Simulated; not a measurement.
# Sn: a trial structure relaxed, part 2 of 2

Where does Sn go from the start given, structure listed in a database for this formula (C2/c, No. 15)?

DFT PBEsol, scalar-relativistic, plane waves, PAW.

## 4. Relaxation repeated from the new cell

input.yaml

```yaml
crystal:
  lattice:
    - [5.4196270001, -1.9657171879, 0.0376466027]
    - [5.4196270001, 1.9657171879, 0.0376466027]
    - [-3.3524590241, 0.0, 9.8539214812]
  atoms:
    - { symbol: Sn, position: [0.5, 0.5, 0.0] }
    - { symbol: Sn, position: [0.5, 0.5, 0.5] }
    - { symbol: Sn, position: [0.9999920814, 7.9186e-06, 0.25] }
    - { symbol: Sn, position: [7.9186e-06, 0.9999920814, 0.75] }
    - { symbol: Sn, position: [0.2500055717, 0.2500264781, 0.12501206] }
    - { symbol: Sn, position: [0.7499735219, 0.7499944283, 0.37498794] }
    - { symbol: Sn, position: [0.7499944283, 0.7499735219, 0.87498794] }
    - { symbol: Sn, position: [0.2500264781, 0.2500055717, 0.62501206] }
basis:
  ecutwfc: 420
kpoints:
  mp_grid: { grid: [10, 10, 4] }
hamiltonian:
  xc: pbesol
scf:
  occupations: { method: gaussian, width: 0.1 }
output:
  forces: true
  stress: true
  eigenvalues: true
relax:
  adjacent_minimum: "off"
  f_tol: 0.01
  max_steps: 80
  cell: { stress_tol: 0.05 }
```

Output (excerpt; [...] marks lines left out):

```text
Warning: RAYON_NUM_THREADS=4 ignored (pool sized by the plan → 4); use --threads N
[...]
Pseudopotentials: kind: paw
Pseudopotential: Sn, paw, valence charge 14, recommended cutoff 420 eV (normal), Sn.paw
Functional definition: PBEsol
[...]
Crystal: 8 atoms, lattice volume = 210.453 Å³
Basis set: ecut = 420 eV, 4141 PW (Γ), exchange–correlation on 80×80×144 points (8 copies of the dense FFT grid, shifted against one another)
[...]
    - { symbol: Sn, position: [0.5, 0.5, 0.5] }
    - { symbol: Sn, position: [0.9999920814000001, 7.91860000001754e-6, 0.25000000000000006] }
    - { symbol: Sn, position: [7.91860000001754e-6, 0.9999920814000001, 0.75] }
    - { symbol: Sn, position: [0.2500055717, 0.2500264781, 0.12501205999999998] }
    - { symbol: Sn, position: [0.7499735219000001, 0.7499944283000002, 0.37498794] }
    - { symbol: Sn, position: [0.7499944283000002, 0.7499735219000001, 0.8749879400000002] }
    - { symbol: Sn, position: [0.25002647810000006, 0.25000557170000004, 0.6250120600000001] }
```

Run time: 45 s. Hardware: 4 threads of an x86-64 CPU, shared host; peak memory 1.5 GiB.

Step by step:

| step | E - E(step 1) (eV/cell) | largest force component (eV/Å) | pressure (GPa) | volume (Å³) |
| --- | --- | --- | --- | --- |
| 1 | 0.0000 | 0.0003 | 0.00 | 210.45 |
| 2 | 0.0000 | 0.0003 | 0.00 | 210.45 |

Step 1 is the start. Step 2 repeats the geometry before it on a plane-wave basis chosen anew for that cell, so its energy need not be comparable with the rows above.

|  | before | after | change |
| --- | --- | --- | --- |
| a (Å) | 5.765 | 5.765 | 0.0 % |
| b (Å) | 5.765 | 5.765 | 0.0 % |
| c (Å) | 10.409 | 10.409 | 0.0 % |
| volume (Å³/atom) | 26.31 | 26.31 | 0.0 % |
| shortest distance (Å) | 3.261 | 3.261 | 0.0 % |
| space group (0.01 Å) | Immm | Immm | same |

The run keeps the 4 symmetry operations of the start, so it could not have lowered the symmetry.

## 5. Results

The summary covers parts 1 to 2. Changes of volume or cell count from the first structure of part 1.

| quantity | value |
| --- | --- |
| cell (conventional) | a = 3.356 Å, b = 3.931 Å, c = 3.988 Å, α = 90.00°, β = 90.00°, γ = 90.00° |
| space group | Immm (No. 71) |
| volume | 26.31 Å³/atom |
| gap on the mesh | none (metal) |

What this shows: The structure ended in another space group than at the start: C2/c to Immm.
